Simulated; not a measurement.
# C7H6N2: single points with varied inputs

Aim: run C7H6N2 under a spread of inputs, and see what each costs and gives.

Method: the settings change from run to run; program: unnamed code, Gaussian basis.

## 1. The geometry

An earlier PBE0-D4 in a triple-zeta def2 set relaxation fixed the geometry.

15 atoms, charge 0, spin multiplicity 1.

Atoms are counted from 1 here; the program's logs count them from 0.

Bond lengths: C1–C2 1.407 Å, C1–C9 1.376 Å, C1–H10 1.084 Å, C2–C3 1.376 Å, C2–H11 1.084 Å, C3–C4 1.396 Å, C3–H12 1.084 Å, C4–N5 1.357 Å, C4–C8 1.409 Å, N5–N6 1.341 Å, N5–H13 1.003 Å, N6–C7 1.312 Å, C7–C8 1.421 Å, C7–H14 1.080 Å, C8–C9 1.399 Å, C9–H15 1.084 Å. Angles: C2–C1–C9 121.2°, C2–C1–H10 119.0°, C9–C1–H10 119.8°, C1–C2–C3 121.8°, C1–C2–H11 119.0°, C3–C2–H11 119.2°, C2–C3–C4 116.9°, C2–C3–H12 121.3°, C4–C3–H12 121.8°, C3–C4–N5 132.2°, C3–C4–C8 122.2°, N5–C4–C8 105.6°, C4–N5–N6 112.7°, C4–N5–H13 128.2°, N6–N5–H13 119.1°, N5–N6–C7 106.3°, N6–C7–C8 111.3°, N6–C7–H14 119.9° and more.

## 2. r2SCANh/pcseg-2

Set apart from the defaults: multiplicity 3, density fitting with cc-pVTZ-jkfit, a grid of angular degree 23, finite nuclei, D3(BJ) with three-body dispersion, high accuracy.

in.yaml

```yaml
crystal:
  periodic: [false, false, false]
  atoms:
    - {symbol: C, position_ang: [0.238007, -1.126910, -1.612510]}
    - {symbol: C, position_ang: [1.192738, -1.443408, -0.628755]}
    - {symbol: C, position_ang: [1.228141, -0.791978, 0.583314]}
    - {symbol: C, position_ang: [0.270301, 0.200965, 0.793632]}
    - {symbol: N, position_ang: [0.023800, 1.020128, 1.846853]}
    - {symbol: N, position_ang: [-1.012350, 1.843886, 1.630508]}
    - {symbol: C, position_ang: [-1.455063, 1.569007, 0.426955]}
    - {symbol: C, position_ang: [-0.693919, 0.532736, -0.178396]}
    - {symbol: C, position_ang: [-0.704318, -0.147282, -1.400697]}
    - {symbol: H, position_ang: [0.250907, -1.668165, -2.551063]}
    - {symbol: H, position_ang: [1.919296, -2.221561, -0.832603]}
    - {symbol: H, position_ang: [1.966834, -1.041725, 1.335804]}
    - {symbol: H, position_ang: [0.511073, 1.069397, 2.722645]}
    - {symbol: H, position_ang: [-2.297871, 2.112313, 0.026338]}
    - {symbol: H, position_ang: [-1.437587, 0.092587, -2.162031]}
basis:
  gaussian: {orbitals: pcseg-2, fitting: {mean_field: cc-pVTZ-jkfit}, final_grid: {core_spheres: 8, valence_spheres: 7, degree: 23}, nuclear_model: gaussian}
magnetization: {spin_polarized: true, initial_magnetization: 2}
hamiltonian: {xc: {name: r2SCANh}, dispersion: d3bjatm}
accuracy: high
```

On the command line:

```
$ dft run in.yaml --threads 2 --pin off --events-out ev --progress --plain --max-ram 32768MiB --backend cuda --devices 0, --max-vram 18GiB
```

What it wrote:

```text
Functional definition: r2SCANh
  name "r2SCANh"
  cite "Bursch, Neugebauer, Ehlert & Grimme, J. Chem. Phys. 156, 134105 (2022) doi:10.1063/5.0086040"
  cite "Furness, Kaplan, Ning, Perdew & Sun, J. Phys. Chem. Lett. 11, 8208 (2020) doi:10.1021/acs.jpclett.0c02405"
  cite "Furness, Kaplan, Ning, Perdew & Sun, J. Phys. Chem. Lett. 11, 9248 (2020) doi:10.1021/acs.jpclett.0c03077"
  parent r2scan
  parameter a = 0.1
  parameter k0 = 0.174
  parameter k1 = 0.065
  parameter a1 = 4.9479
  exchange = (1 - a)*r2scan_x(k0 = k0, k1 = k1, a1 = a1) + a*exact_x
  correlation = r2scan_c
891 factors; integrals over basis functions are off by at most 7.6e-1 eV
mean field evaluation 1: about -10315.9470 eV, gradient 5.3e1 eV
mean field evaluation 2: about -10291.2289 eV, gradient 8.2e1 eV
mean field evaluation 4: about -10328.9711 eV, gradient 1.4e1 eV
mean field evaluation 8: about -10330.0438 eV, gradient 7.4e-1 eV
mean field evaluation 16: about -10330.0611 eV, gradient 5.8e-2 eV
mean field evaluation 32: about -10330.0613 eV, gradient 5.0e-5 eV
mean field evaluation 64: about -10329.3201 eV, gradient 5.9e-1 eV
mean field -10330.06132049 eV, -379.6227515611 hartree, gradient 3.9e-8 eV, S^2 2.031341; 5 other end points of the search recorded, 0 dependent functions left out
reference -10330.06132488 eV, -379.6227517224 hartree; 32, 30 occupied and 322, 324 virtual orbitals, 891 factors
Total energy: -10330.19533135 eV, -379.6276763692 hartree
```

Wall time 15 s (1 × H100 (card shared with other runs) with 2 threads of AMD EPYC 7R13, shared host); peak host memory 0.85 GiB.

⟨S²⟩ 2.031.

## 3. B2PLYP/def2-SVP

Options: density fitting with cc-pVTZ-jkfit, a grid of angular degree 23.

Edit in.yaml of step 2 so:

```diff
@@ -19,5 +19,4 @@
 basis:
-  gaussian: {orbitals: pcseg-2, fitting: {mean_field: cc-pVTZ-jkfit}, final_grid: {core_spheres: 8, valence_spheres: 7, degree: 23}, nuclear_model: gaussian}
-magnetization: {spin_polarized: true, initial_magnetization: 2}
-hamiltonian: {xc: {name: r2SCANh}, dispersion: d3bjatm}
-accuracy: high
+  gaussian: {orbitals: def2-SVP, fitting: {mean_field: cc-pVTZ-jkfit}, final_grid: {core_spheres: 8, valence_spheres: 7, degree: 23}}
+hamiltonian: {xc: {name: B2PLYP}}
+output: {forces: true}
```

On the command line:

```
$ dft run in.yaml --threads 2 --pin off --events-out ev --progress --plain --max-ram 32768MiB --backend cpu
```

What it wrote, cut to the lines that bear on the results:

```text
Functional definition: B2PLYP
  name "B2PLYP"
  cite "Grimme, J. Chem. Phys. 124, 034108 (2006) doi:10.1063/1.2148954"
  cite "Becke, Phys. Rev. A 38, 3098 (1988) doi:10.1103/PhysRevA.38.3098"
  cite "Lee, Yang & Parr, Phys. Rev. B 37, 785 (1988) doi:10.1103/PhysRevB.37.785"
[...]
891 factors; integrals over basis functions are off by at most 1.3e-1 eV
[...]
mean field -10306.62713604 eV, -378.7615611667 hartree, gradient 4.7e-6 eV, S^2 0.000000; 0 other end points of the search recorded, 0 dependent functions left out
9 core orbitals not correlated: weight in the atoms' cores, before any rotation towards them, 1.000 or more for the frozen orbitals, at most 0.000 for the correlated occupied ones
reference -10306.62735904 eV, -378.7615693616 hartree; 22, 22 occupied and 125, 125 virtual orbitals, 891 factors
second order -41.15666312 eV of doubles, -0.00000000 eV of singles
[...]
Atom 5 at    -1.012350     1.843886     1.630508 Å, force    -0.058380     0.359985     0.543970 eV/Å
Atom 6 at    -1.455063     1.569007     0.426955 Å, force    -0.245920     0.076936    -0.261683 eV/Å
Atom 7 at    -0.693919     0.532736    -0.178396 Å, force    -0.153445     0.072842    -0.119355 eV/Å
Atom 8 at    -0.704318    -0.147282    -1.400697 Å, force    -0.247895     0.114737    -0.197733 eV/Å
Atom 9 at     0.250907    -1.668165    -2.551063 Å, force     0.004421    -0.144161    -0.248569 eV/Å
Atom 10 at     1.919296    -2.221561    -0.832603 Å, force     0.193136    -0.207006    -0.054343 eV/Å
Atom 11 at     1.966834    -1.041725     1.335804 Å, force     0.187586    -0.060087     0.197037 eV/Å
Atom 12 at     0.511073     1.069397     2.722645 Å, force     0.188306    -0.000798     0.303213 eV/Å
Atom 13 at    -2.297871     2.112313     0.026338 Å, force    -0.252749     0.153048    -0.137694 eV/Å
Atom 14 at    -1.437587     0.092587    -2.162031 Å, force    -0.193889     0.063122    -0.201668 eV/Å
Dipole moment:     0.272575    -0.230061     0.033221 e Å
```

It took 9 s on 2 threads of AMD EPYC 7R13, shared host.

Largest force 0.655 eV/Å, dipole 1.72 D.

## 4. CAM-B3LYP/ANO-RCC-VTZP

This run has D4 dispersion, high accuracy.

Edit in.yaml of step 3 so:

```diff
@@ -19,4 +19,4 @@
 basis:
-  gaussian: {orbitals: def2-SVP, fitting: {mean_field: cc-pVTZ-jkfit}, final_grid: {core_spheres: 8, valence_spheres: 7, degree: 23}}
-hamiltonian: {xc: {name: B2PLYP}}
-output: {forces: true}
+  gaussian: {orbitals: ANO-RCC-VTZP}
+hamiltonian: {xc: {name: CAM-B3LYP}, dispersion: d4}
+accuracy: high
```

On the command line:

```
$ dft run in.yaml --threads 2 --pin off --events-out ev --progress --plain --max-ram 32768MiB --backend cuda --devices 0, --max-vram 18GiB
```

What it wrote, cut to the lines that bear on the results:

```text
Functional definition: CAM-B3LYP
  name "CAM-B3LYP"
  cite "Yanai, Tew & Handy, Chem. Phys. Lett. 393, 51 (2004) doi:10.1016/j.cplett.2004.06.011"
  cite "Iikura, Tsuneda, Yanai & Hirao, J. Chem. Phys. 115, 3540 (2001) doi:10.1063/1.1383587"
  cite "Becke, Phys. Rev. A 38, 3098 (1988) doi:10.1103/PhysRevA.38.3098"
  cite "Lee, Yang & Parr, Phys. Rev. B 37, 785 (1988) doi:10.1103/PhysRevB.37.785"
  cite "Vosko, Wilk & Nusair, Can. J. Phys. 58, 1200 (1980) doi:10.1139/p80-159"
[...]
  # Exact exchange under (alpha + beta erf(omega r))/r, Becke's under what is left of 1/r.
[...]
6795 factors; integrals over basis functions are off by at most 2.8e-9 eV
901 factors; integrals over basis functions are off by at most 1.6e-9 eV
[...]
mean field -10339.39531990 eV, -379.9657697124 hartree, gradient 3.2e-8 eV, S^2 0.000000; 0 other end points of the search recorded, 0 dependent functions left out
reference -10339.39534642 eV, -379.9657706872 hartree; 31, 31 occupied and 323, 323 virtual orbitals, 6795 factors
Total energy: -10339.79001051 eV, -379.9802743248 hartree
Relativity: scalar
```

It took 98 s on 1 × H100 (card shared with other runs) with 2 threads of AMD EPYC 7R13, shared host; peak host memory 2.3 GiB.

## 5. BLYP/cc-pVTZ-DK

Set apart from the defaults: charge +1, multiplicity 2.

Edit in.yaml of step 4 so:

```diff
@@ -19,4 +19,6 @@
 basis:
-  gaussian: {orbitals: ANO-RCC-VTZP}
-hamiltonian: {xc: {name: CAM-B3LYP}, dispersion: d4}
-accuracy: high
+  gaussian: {orbitals: cc-pVTZ-DK}
+total_charge: 1
+magnetization: {spin_polarized: true, initial_magnetization: 1}
+hamiltonian: {xc: {name: BLYP}}
+output: {forces: true}
```

Launched as before.

What it wrote, cut to the lines that bear on the results:

```text
Functional definition: BLYP
  name "BLYP"
  cite "Becke, Phys. Rev. A 38, 3098 (1988) doi:10.1103/PhysRevA.38.3098"
  cite "Lee, Yang & Parr, Phys. Rev. B 37, 785 (1988) doi:10.1103/PhysRevB.37.785"
[...]
1871 factors; their error is unknown
[...]
mean field -10332.42359507 eV, -379.7095635505 hartree, gradient 3.6e-5 eV, S^2 0.755372; 4 other end points of the search recorded, 0 dependent functions left out
[...]
reference -10332.42396389 eV, -379.7095771045 hartree; 31, 30 occupied and 323, 324 virtual orbitals, 1871 factors
Total energy: -10332.42396389 eV, -379.7095771045 hartree
Relativity: scalar
Atom 0 at     0.238007    -1.126910    -1.612510 Å, force     1.433783    -1.349182    -0.071560 eV/Å
Atom 1 at     1.192738    -1.443408    -0.628755 Å, force    -0.053534    -0.775928    -1.462138 eV/Å
[...]
Atom 5 at    -1.012350     1.843886     1.630508 Å, force     0.178973     0.872215     1.835923 eV/Å
Atom 6 at    -1.455063     1.569007     0.426955 Å, force    -0.821299     0.004052    -1.321847 eV/Å
Atom 7 at    -0.693919     0.532736    -0.178396 Å, force     0.079801    -0.255699    -0.324277 eV/Å
Atom 8 at    -0.704318    -0.147282    -1.400697 Å, force    -1.227834     1.257945     0.243164 eV/Å
Atom 9 at     0.250907    -1.668165    -2.551063 Å, force     0.016471    -0.069639    -0.096936 eV/Å
Atom 10 at     1.919296    -2.221561    -0.832603 Å, force     0.060460    -0.075920    -0.036641 eV/Å
Atom 11 at     1.966834    -1.041725     1.335804 Å, force     0.111765    -0.045807     0.099705 eV/Å
Atom 12 at     0.511073     1.069397     2.722645 Å, force     0.322638     0.087159     0.676490 eV/Å
Atom 13 at    -2.297871     2.112313     0.026338 Å, force    -0.143923     0.102538    -0.051128 eV/Å
Atom 14 at    -1.437587     0.092587    -2.162031 Å, force    -0.102372     0.033458    -0.106206 eV/Å
Dipole moment:     0.270407    -0.287920    -0.072851 e Å
```

Wall time 16 s (1 × H100 (card shared with other runs) with 2 threads of AMD EPYC 7R13, shared host); peak host memory 0.97 GiB.

Largest force 2.040 eV/Å, ⟨S²⟩ 0.755.

## 6. B97/def2-mTZVPP

Edit in.yaml of step 5 so:

```diff
@@ -19,6 +19,4 @@
 basis:
-  gaussian: {orbitals: cc-pVTZ-DK}
-total_charge: 1
-magnetization: {spin_polarized: true, initial_magnetization: 1}
-hamiltonian: {xc: {name: BLYP}}
+  gaussian: {orbitals: def2-mTZVPP}
+hamiltonian: {xc: {name: B97}}
 output: {forces: true}
```

On the command line:

```
$ dft run in.yaml --threads 2 --pin off --events-out ev --progress --plain --max-ram 32768MiB --backend cpu
```

What it wrote, cut to the lines that bear on the results:

```text
Functional definition: B97
  name "B97"
  cite "Becke, J. Chem. Phys. 107, 8554 (1997) doi:10.1063/1.475007"
[...]
      + integral(e_c_pw_opposite_spin*poly(b97_u_opposite, cos0, cos1, cos2))
1944 factors; integrals over basis functions are off by at most 1.1e-3 eV
[...]
mean field -10335.86163190 eV, -379.8359090738 hartree, gradient 4.4e-5 eV, S^2 0.000000; 0 other end points of the search recorded, 0 dependent functions left out
[...]
reference -10335.86165608 eV, -379.8359099624 hartree; 31, 31 occupied and 180, 180 virtual orbitals, 1944 factors
Total energy: -10335.86165608 eV, -379.8359099624 hartree
Atom 0 at     0.238007    -1.126910    -1.612510 Å, force     0.036508    -0.192860    -0.282706 eV/Å
Atom 1 at     1.192738    -1.443408    -0.628755 Å, force     0.217262    -0.257154    -0.104284 eV/Å
[...]
Atom 5 at    -1.012350     1.843886     1.630508 Å, force    -0.359175     0.529995     0.358626 eV/Å
Atom 6 at    -1.455063     1.569007     0.426955 Å, force    -0.363696     0.160222    -0.304614 eV/Å
Atom 7 at    -0.693919     0.532736    -0.178396 Å, force    -0.109840     0.030370    -0.124109 eV/Å
Atom 8 at    -0.704318    -0.147282    -1.400697 Å, force    -0.240509     0.094329    -0.221945 eV/Å
Atom 9 at     0.250907    -1.668165    -2.551063 Å, force     0.002731    -0.036537    -0.060522 eV/Å
Atom 10 at     1.919296    -2.221561    -0.832603 Å, force     0.046618    -0.051034    -0.014923 eV/Å
Atom 11 at     1.966834    -1.041725     1.335804 Å, force     0.043778    -0.013108     0.047631 eV/Å
Atom 12 at     0.511073     1.069397     2.722645 Å, force     0.061498     0.008970     0.115350 eV/Å
Atom 13 at    -2.297871     2.112313     0.026338 Å, force    -0.041539     0.029898    -0.014247 eV/Å
Atom 14 at    -1.437587     0.092587    -2.162031 Å, force    -0.048088     0.015451    -0.050254 eV/Å
Dipole moment:     0.263963    -0.242364    -0.002525 e Å
```

It took 17 s on 2 threads of AMD EPYC 7R13, shared host; peak memory 0.77 GiB.

Largest force 0.734 eV/Å, dipole 1.72 D.

## 7. BLYP/def2-mTZVP

Set apart from the defaults: atoms shaken by 0.15 Å.

in.yaml

```yaml
crystal:
  periodic: [false, false, false]
  atoms:
    - {symbol: C, position_ang: [0.208922, -1.123984, -1.365846]}
    - {symbol: C, position_ang: [1.127091, -0.995845, -0.500822]}
    - {symbol: C, position_ang: [1.131722, -0.845765, 0.848618]}
    - {symbol: C, position_ang: [0.251371, 0.170428, 0.696968]}
    - {symbol: N, position_ang: [-0.187162, 1.067813, 1.610096]}
    - {symbol: N, position_ang: [-1.033760, 1.846674, 1.245217]}
    - {symbol: C, position_ang: [-1.593364, 1.502080, 0.495861]}
    - {symbol: C, position_ang: [-0.660275, 0.304108, -0.225631]}
    - {symbol: C, position_ang: [-0.815292, 0.006297, -1.609121]}
    - {symbol: H, position_ang: [0.422442, -1.626664, -2.627095]}
    - {symbol: H, position_ang: [2.016519, -2.125942, -0.941790]}
    - {symbol: H, position_ang: [1.871144, -1.360157, 1.130546]}
    - {symbol: H, position_ang: [0.337088, 1.010189, 2.562012]}
    - {symbol: H, position_ang: [-2.181598, 1.887004, 0.145377]}
    - {symbol: H, position_ang: [-1.447643, 0.153744, -2.083789]}
basis:
  gaussian: {orbitals: def2-mTZVP}
hamiltonian: {xc: {name: BLYP}}
output: {forces: true}
```

Launched as before.

What it wrote, cut to the lines that bear on the results:

```text
Functional definition: BLYP
  name "BLYP"
  cite "Becke, Phys. Rev. A 38, 3098 (1988) doi:10.1103/PhysRevA.38.3098"
  cite "Lee, Yang & Parr, Phys. Rev. B 37, 785 (1988) doi:10.1103/PhysRevB.37.785"
[...]
1828 factors; their error is unknown
[...]
mean field -10313.47865286 eV, -379.0133497657 hartree, gradient 3.4e-5 eV, S^2 0.000000; 0 other end points of the search recorded, 0 dependent functions left out
[...]
reference -10313.47904274 eV, -379.0133640936 hartree; 31, 31 occupied and 158, 158 virtual orbitals, 1828 factors
Total energy: -10313.47904274 eV, -379.0133640936 hartree
Atom 0 at     0.208922    -1.123984    -1.365846 Å, force    -4.901390     1.084062   -14.037246 eV/Å
Atom 1 at     1.127091    -0.995845    -0.500822 Å, force     8.024759    -9.424060    -0.824600 eV/Å
Atom 2 at     1.131722    -0.845765     0.848618 Å, force    -3.510936     3.943740    -4.037425 eV/Å
[...]
Atom 5 at    -1.033760     1.846674     1.245217 Å, force    17.702843    19.910272    34.950244 eV/Å
Atom 6 at    -1.593364     1.502080     0.495861 Å, force    -5.343839   -26.629399   -26.204528 eV/Å
Atom 7 at    -0.660275     0.304108    -0.225631 Å, force    -8.729034     4.817911    -5.973778 eV/Å
Atom 8 at    -0.815292     0.006297    -1.609121 Å, force    21.166672    -7.954070    19.607055 eV/Å
Atom 9 at     0.422442    -1.626664    -2.627095 Å, force    -0.016377     0.739108     3.584090 eV/Å
Atom 10 at     2.016519    -2.125942    -0.941790 Å, force    -1.517972     2.768047     1.354359 eV/Å
Atom 11 at     1.871144    -1.360157     1.130546 Å, force     5.459668    -2.940572     4.532711 eV/Å
Atom 12 at     0.337088     1.010189     2.562012 Å, force    -1.304445     1.211357    -1.748345 eV/Å
Atom 13 at    -2.181598     1.887004     0.145377 Å, force   -20.191843    12.252021   -12.632813 eV/Å
Atom 14 at    -1.447643     0.153744    -2.083789 Å, force   -18.251594     3.946774   -14.070311 eV/Å
Dipole moment:    -0.062310     0.107433     0.317265 e Å
```

It took 5 s on 2 threads of AMD EPYC 7R13, shared host.

Largest force 43.947 eV/Å, dipole 1.64 D.

## 8. r2SCANh/cc-pVTZ

Set apart from the defaults: D3(BJ) with three-body dispersion.

in.yaml

```yaml
crystal:
  periodic: [false, false, false]
  atoms:
    - {symbol: C, position_ang: [0.238007, -1.126910, -1.612510]}
    - {symbol: C, position_ang: [1.192738, -1.443408, -0.628755]}
    - {symbol: C, position_ang: [1.228141, -0.791978, 0.583314]}
    - {symbol: C, position_ang: [0.270301, 0.200965, 0.793632]}
    - {symbol: N, position_ang: [0.023800, 1.020128, 1.846853]}
    - {symbol: N, position_ang: [-1.012350, 1.843886, 1.630508]}
    - {symbol: C, position_ang: [-1.455063, 1.569007, 0.426955]}
    - {symbol: C, position_ang: [-0.693919, 0.532736, -0.178396]}
    - {symbol: C, position_ang: [-0.704318, -0.147282, -1.400697]}
    - {symbol: H, position_ang: [0.250907, -1.668165, -2.551063]}
    - {symbol: H, position_ang: [1.919296, -2.221561, -0.832603]}
    - {symbol: H, position_ang: [1.966834, -1.041725, 1.335804]}
    - {symbol: H, position_ang: [0.511073, 1.069397, 2.722645]}
    - {symbol: H, position_ang: [-2.297871, 2.112313, 0.026338]}
    - {symbol: H, position_ang: [-1.437587, 0.092587, -2.162031]}
basis:
  gaussian: {orbitals: cc-pVTZ}
hamiltonian: {xc: {name: r2SCANh}, dispersion: d3bjatm}
output: {forces: true}
```

On the command line:

```
$ dft run in.yaml --threads 2 --pin off --events-out ev --progress --plain --max-ram 32768MiB --backend cuda --devices 0, --max-vram 18GiB
```

What it wrote, cut to the lines that bear on the results:

```text
Functional definition: r2SCANh
  name "r2SCANh"
  cite "Bursch, Neugebauer, Ehlert & Grimme, J. Chem. Phys. 156, 134105 (2022) doi:10.1063/5.0086040"
  cite "Furness, Kaplan, Ning, Perdew & Sun, J. Phys. Chem. Lett. 11, 8208 (2020) doi:10.1021/acs.jpclett.0c02405"
  cite "Furness, Kaplan, Ning, Perdew & Sun, J. Phys. Chem. Lett. 11, 9248 (2020) doi:10.1021/acs.jpclett.0c03077"
  parent r2scan
[...]
1858 factors; their error is unknown
[...]
mean field -10333.40989880 eV, -379.7458095442 hartree, gradient 5.3e-5 eV, S^2 0.000000; 0 other end points of the search recorded, 0 dependent functions left out
[...]
reference -10333.40990976 eV, -379.7458099470 hartree; 31, 31 occupied and 323, 323 virtual orbitals, 1858 factors
Total energy: -10333.54391623 eV, -379.7507345938 hartree
Atom 0 at     0.238007    -1.126910    -1.612510 Å, force     0.037326    -0.080445    -0.082111 eV/Å
[...]
Atom 5 at    -1.012350     1.843886     1.630508 Å, force    -0.161365     0.244503     0.172645 eV/Å
Atom 6 at    -1.455063     1.569007     0.426955 Å, force    -0.118896    -0.008439    -0.207499 eV/Å
Atom 7 at    -0.693919     0.532736    -0.178396 Å, force    -0.083182     0.030610    -0.080579 eV/Å
Atom 8 at    -0.704318    -0.147282    -1.400697 Å, force    -0.086052     0.049415    -0.051635 eV/Å
Atom 9 at     0.250907    -1.668165    -2.551063 Å, force     0.002174     0.038578     0.071720 eV/Å
Atom 10 at     1.919296    -2.221561    -0.832603 Å, force    -0.055235     0.058244     0.013994 eV/Å
Atom 11 at     1.966834    -1.041725     1.335804 Å, force    -0.055486     0.021501    -0.051631 eV/Å
Atom 12 at     0.511073     1.069397     2.722645 Å, force    -0.037925     0.000446    -0.060640 eV/Å
Atom 13 at    -2.297871     2.112313     0.026338 Å, force     0.071396    -0.041752     0.041474 eV/Å
Atom 14 at    -1.437587     0.092587    -2.162031 Å, force     0.051198    -0.015177     0.056117 eV/Å
Dipole moment:     0.263529    -0.231286     0.016411 e Å
```

Wall time 11 s (1 × H100 (card shared with other runs) with 2 threads of AMD EPYC 7R13, shared host); peak host memory 0.94 GiB.

Largest force 0.340 eV/Å, dipole 1.69 D.

(Continued in part 2 of 2.)
